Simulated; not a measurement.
# VRu (P4/mmm): which electronic and magnetic state is lowest, part 2 of 2

Aim: start VRu (P4/mmm) from several magnetic orders or shell fillings at one geometry and see which ends lowest.

DFT PBE, scalar-relativistic, plane waves, PAW. Earlier steps stand in the parts before.

## 4. Antiferromagnetic, doubled cell, propagation vector (0, 1/2, 0)

File input.yaml:

```yaml
crystal:
  lattice:
    - [2.9599983965, 0.0, 0.0]
    - [0.0, 5.919996793, 0.0]
    - [0.0, 0.0, 3.089998326]
  atoms:
    - { symbol: V, position: [0.5, 0.25, 0.5], spin: 1.0 }
    - { symbol: Ru, position: [0.0, 0.0, 0.0] }
    - { symbol: V, position: [0.5, 0.75, 0.5], spin: -1.0 }
    - { symbol: Ru, position: [0.0, 0.5, 0.0] }
basis:
  ecutwfc: 420
  ecutrho_ratio: 4
kpoints:
  mp_grid: { grid: [12, 6, 12] }
hamiltonian:
  xc: pbe
scf:
  occupations: { method: gaussian, width: 0.05 }
output:
  forces: true
  stress: true
  eigenvalues: true
  populations: true
magnetization:
  spin_polarized: true
```

Command:

```
> dft run input.yaml --threads 4 --pin off --max-ram 9216MiB --backend cpu --events-out ev --progress --plain --runs-dir out
```

The log of the run, cut to the lines that bear on the results:

```text
Warning: RAYON_NUM_THREADS=4 ignored (pool sized by the plan → 4); use --threads N
[...]
Pseudopotentials: kind: paw
Pseudopotential: V, paw, valence charge 13, recommended cutoff 420 eV (normal), V.paw
Pseudopotential: Ru, paw, valence charge 16, recommended cutoff 420 eV (normal), Ru.paw
Functional definition: PBE
[...]
Crystal: 4 atoms, lattice volume = 54.147 Å³
Basis set: ecut = 420 eV, 1029 PW (Γ), exchange–correlation on 40×80×48 points (8 copies of the dense FFT grid, shifted against one another)
Bands: 36, of which v1, the nominal top of the filled ones, is band 29 counted from 1 (28 counted from 0)
Symmetry: 8 space group operations
Space group: Pmmm (ITA 47), of the structure as read, at distance tolerance 3.8e-5 Å
Magnetic group: BNS 47.254 (UNI 352), of the structure as read, at distance tolerance 3.8e-5 Å
k-points: 196 of 864
[...]
Starting moments: Σ|m| = 2 μB on 2 of 4 sites
Starting magnetic order: antiferromagnet; a translation exchanges its spin sublattices: spin-degenerate at every k-point
[...]
WARN: the starting moments were not kept: 1 of 2 ended reversed and 1 kept their direction, counting a site from 0.1 of the cell's largest site moment. The largest reversed, site 0 (counted from 0, in the order of the report's site_moments_mub), started with +1.0 μB and closes at -5.1e-1 [...]
Per-site moments (μB) at R_I (Å): [(-0.5120632616327305, 1.0731199723020513), (0.021085561374310367, 1.073119972302051), (-0.5120657046650071, 1.073119972302051), (0.021085561374310422, 1.0731199723020513)]
Free energy (F): -17583.083691 eV
[...]
E sigma→0 (E₀):  -17583.079659 eV
Entropy (-TS):   -0.008065 eV (-2.016 meV/atom)
Fermi energy:    20.664780 eV
[...]
--- Forces (eV/Å), atoms counted from 1 ---
  atom   1  V     -0.00000000     0.00000000    -0.00000000
  atom   2  Ru    -0.00000000     0.00004382    -0.00000000
  atom   3  V      0.00000000     0.00000000    -0.00000000
  atom   4  Ru     0.00000000    -0.00004382     0.00000000
[...]
--- Stress (GPa, compression-positive) ---
        2.609129       0.000000      -0.000000
        0.000000       2.609116       0.000000
       -0.000000       0.000000      -1.286915
  P = ⅓ Tr σ = 1.3104 GPa (13.104 kbar)
--- Band table (eV; the first three rows and the last of 392) ---
[...]
--- Löwdin populations: 4 sites ---
  site symbol       q [e]    m [muB]
     0      V     12.6131    -0.5934
     1     Ru     16.1408     0.0449
     2      V     12.6131    -0.5934
     3     Ru     16.1408     0.0449
  spilling = 0.008486 (of n_electrons = 58.000000)
```

It took 2.8 min on 4 threads of Arm Neoverse V2, shared host; peak memory 2.2 GiB.

In short: volume 13.537 Å³/atom, pressure 1.31 GPa, no gap, moments in the atoms' spheres V -0.51 μB.

Spin moments on the atoms, as numbers (put along z; the direction is arbitrary without spin–orbit coupling):

```
atom  x (μB)  y (μB)  z (μB)
  V1    0.00    0.00   -0.51
 Ru2    0.00    0.00    0.02
  V3    0.00    0.00   -0.51
 Ru4    0.00    0.00    0.02
```

## 5. Antiferromagnetic, doubled cell, propagation vector (0, 1/2, 1/2)

File input.yaml:

```yaml
crystal:
  lattice:
    - [2.9599983965, 0.0, 0.0]
    - [0.0, 2.9599983965, 3.089998326]
    - [0.0, 0.0, 6.179996652]
  atoms:
    - { symbol: V, position: [0.5, 0.5, 0.0], spin: 1.0 }
    - { symbol: Ru, position: [0.0, 0.0, 0.0] }
    - { symbol: V, position: [0.5, 0.5, 0.5], spin: -1.0 }
    - { symbol: Ru, position: [0.0, 0.0, 0.5] }
basis:
  ecutwfc: 420
  ecutrho_ratio: 4
kpoints:
  mp_grid: { grid: [12, 12, 6] }
hamiltonian:
  xc: pbe
scf:
  occupations: { method: gaussian, width: 0.05 }
output:
  forces: true
  stress: true
  eigenvalues: true
  populations: true
magnetization:
  spin_polarized: true
```

Command:

```
> dft run input.yaml --threads 4 --pin off --max-ram 9216MiB --backend cpu --events-out ev --progress --plain --runs-dir out
```

The log of the run, cut to the lines that bear on the results:

```text
Warning: RAYON_NUM_THREADS=4 ignored (pool sized by the plan → 4); use --threads N
[...]
Pseudopotentials: kind: paw
Pseudopotential: V, paw, valence charge 13, recommended cutoff 420 eV (normal), V.paw
Pseudopotential: Ru, paw, valence charge 16, recommended cutoff 420 eV (normal), Ru.paw
Functional definition: PBE
[...]
Crystal: 4 atoms, lattice volume = 54.147 Å³
Basis set: ecut = 420 eV, 1039 PW (Γ), exchange–correlation on 40×60×90 points (8 copies of the dense FFT grid, shifted against one another)
Bands: 36, of which v1, the nominal top of the filled ones, is band 29 counted from 1 (28 counted from 0)
Symmetry: 8 space group operations
Space group: Cmmm (ITA 65), of the structure as read, at distance tolerance 3.8e-5 Å
Magnetic group: BNS 65.489 (UNI 587), of the structure as read, at distance tolerance 3.8e-5 Å
k-points: 175 of 864
[...]
Starting moments: Σ|m| = 2 μB on 2 of 4 sites
Starting magnetic order: antiferromagnet; a translation exchanges its spin sublattices: spin-degenerate at every k-point
[...]
WARN: the starting moments were not kept: 1 of 2 ended reversed and 1 kept their direction, counting a site from 0.1 of the cell's largest site moment. The largest reversed, site 2 (counted from 0, in the order of the report's site_moments_mub), started with -1.0 μB and closes at +5.1e-1 [...]
Per-site moments (μB) at R_I (Å): [(0.5120418620011947, 1.0731199723020513), (-0.021080968198520574, 1.0731199723020513), (0.5120534599705031, 1.0731199723020513), (-0.021080968198520636, 1.0731199723020513)]
Free energy (F): -17583.083691 eV
[...]
E sigma→0 (E₀):  -17583.079659 eV
Entropy (-TS):   -0.008065 eV (-2.016 meV/atom)
Fermi energy:    20.664784 eV
[...]
--- Forces (eV/Å), atoms counted from 1 ---
  atom   1  V      0.00000000     0.00000000    -0.00000000
  atom   2  Ru     0.00000000     0.00000000     0.00000000
  atom   3  V      0.00000000     0.00000000     0.00000000
  atom   4  Ru     0.00000000     0.00000000    -0.00000000
[...]
--- Stress (GPa, compression-positive) ---
        2.609049      -0.000000      -0.000000
       -0.000000       2.609048       0.000000
       -0.000000       0.000000      -1.286847
  P = ⅓ Tr σ = 1.3104 GPa (13.104 kbar)
--- Band table (eV; the first three rows and the last of 350) ---
[...]
--- Löwdin populations: 4 sites ---
  site symbol       q [e]    m [muB]
     0      V     12.6131     0.5934
     1     Ru     16.1408    -0.0449
     2      V     12.6131     0.5934
     3     Ru     16.1408    -0.0449
  spilling = 0.008486 (of n_electrons = 58.000000)
```

It took 57 s on 4 threads of Arm Neoverse V2, shared host; peak memory 0.73 GiB.

Read off: volume 13.537 Å³/atom, pressure 1.31 GPa, no gap, moments in the atoms' spheres V 0.51 μB.

Spin moments on the atoms, as numbers (put along z; the direction is arbitrary without spin–orbit coupling):

```
atom  x (μB)  y (μB)  z (μB)
  V1    0.00    0.00    0.51
 Ru2    0.00    0.00   -0.02
  V3    0.00    0.00    0.51
 Ru4    0.00    0.00   -0.02
```

## 6. Small parallel starting moments

File input.yaml:

```yaml
crystal:
  lattice:
    - [2.9599983965, 0.0, 0.0]
    - [0.0, 2.9599983965, 0.0]
    - [0.0, 0.0, 3.089998326]
  atoms:
    - { symbol: V, position: [0.5, 0.5, 0.5], spin: 0.5 }
    - { symbol: Ru, position: [0.0, 0.0, 0.0] }
basis:
  ecutwfc: 420
  ecutrho_ratio: 4
kpoints:
  mp_grid: { grid: [12, 12, 12] }
hamiltonian:
  xc: pbe
scf:
  occupations: { method: gaussian, width: 0.05 }
output:
  forces: true
  stress: true
  eigenvalues: true
  populations: true
magnetization:
  spin_polarized: true
```

Command:

```
> dft run input.yaml --threads 4 --pin off --max-ram 9216MiB --backend cpu --events-out ev --progress --plain --runs-dir out
```

The log of the run, cut to the lines that bear on the results:

```text
Warning: RAYON_NUM_THREADS=4 ignored (pool sized by the plan → 4); use --threads N
[...]
Pseudopotentials: kind: paw
Pseudopotential: V, paw, valence charge 13, recommended cutoff 420 eV (normal), V.paw
Pseudopotential: Ru, paw, valence charge 16, recommended cutoff 420 eV (normal), Ru.paw
Functional definition: PBE
[...]
Crystal: 2 atoms, lattice volume = 27.073 Å³
Basis set: ecut = 420 eV, 511 PW (Γ), exchange–correlation on 40×40×48 points (8 copies of the dense FFT grid, shifted against one another)
Bands: 19, of which v1, the nominal top of the filled ones, is band 15 counted from 1 (14 counted from 0)
Symmetry: 16 space group operations
Space group: P4/mmm (ITA 123), of the structure as read, at distance tolerance 3.0e-5 Å
Magnetic group: BNS 123.339 (UNI 999), of the structure as read, at distance tolerance 3.0e-5 Å
k-points: 196 of 1728
[...]
Starting moments: Σ|m| = 0.5 μB on 1 of 2 sites
[...]
Free energy (F): -8791.541846 eV
[...]
E sigma→0 (E₀):  -8791.539830 eV
Entropy (-TS):   -0.004032 eV (-2.016 meV/atom)
Fermi energy:    20.664787 eV
[...]
--- Forces (eV/Å), atoms counted from 1 ---
  atom   1  V      0.00000000    -0.00000000    -0.00000000
  atom   2  Ru    -0.00000000     0.00000000     0.00000000
[...]
--- Stress (GPa, compression-positive) ---
        2.608947      -0.000000       0.000000
       -0.000000       2.608947      -0.000000
        0.000000      -0.000000      -1.286900
  P = ⅓ Tr σ = 1.3103 GPa (13.103 kbar)
--- Band table (eV; the first three rows and the last of 392) ---
  k-point 0 ↑: bands = ["-52.5156", "-44.3905", "-22.5072", "-22.4179", "-22.4179", "-18.1420", "-18.1085", "-18.1085", "12.6723", "14.9717", "15.0624", "18.4268", "18.4268", "18.8249", "20.9813", "21.4112", "22.6721", "22.7480", "22.7480"]
[...]
--- Löwdin populations: 2 sites ---
  site symbol       q [e]    m [muB]
     0      V     12.6131     0.5934
     1     Ru     16.1408    -0.0449
  spilling = 0.008486 (of n_electrons = 29.000000)
```

Run time: 5.3 s. Hardware: 4 threads of Arm Neoverse V2, shared host; peak memory 0.43 GiB.

Read off: volume 13.537 Å³/atom, pressure 1.31 GPa, metallic, moments in the atoms' spheres V 0.51 μB.

## 7. The magnetic starts side by side

Energies have the smearing extrapolated to zero.

| start | from the base state (meV/atom) | gap (eV) | pressure (GPa) | moments in spheres (μB) |
| --- | --- | --- | --- | --- |
| ferromagnetic | 0.0 | metal | 1.31 | V 0.51 |
| no spin polarisation | 1.3 | metal | 0.69 | none |
| antiferromagnetic, doubled cell, propagation vector (0, 0, 1/2) | 1.0 | metal | 0.83 | V 0.23, -0.23 |
| antiferromagnetic, doubled cell, propagation vector (0, 1/2, 0) | 0.0 | metal | 1.31 | V -0.51 |
| antiferromagnetic, doubled cell, propagation vector (0, 1/2, 1/2) | 0.0 | metal | 1.31 | V 0.51 |
| small parallel starting moments | 0.0 | metal | 1.31 | V 0.51 |

Propagation vectors are in units of the typed cell's reciprocal vectors.

## 8. Summary of results

The summary covers parts 1 to 2.

| quantity | value |
| --- | --- |
| lowest magnetic start | ferromagnetic |
| next in this table | 1.0 meV/atom higher |

In words: The lowest state comes from the start «ferromagnetic», matched within 0.3 meV/atom by «antiferromagnetic, doubled cell, propagation vector (0, 1/2, 0)», «antiferromagnetic, doubled cell, propagation vector (0, 1/2, 1/2)», «small parallel starting moments»; the next lies 1.0 meV/atom higher. The starts «antiferromagnetic, doubled cell, propagation vector (0, 1/2, 0)», «antiferromagnetic, doubled cell, propagation vector (0, 1/2, 1/2)» ended with parallel moments, so the order typed was lost. At this cell, forbidding spin polarisation costs 1 meV/atom. A non-hydrostatic stress of up to 2.6 GPa is left, since the cell's shape wasn't relaxed in this state. Only a few orders and starts were tried, so a lower state isn't excluded.
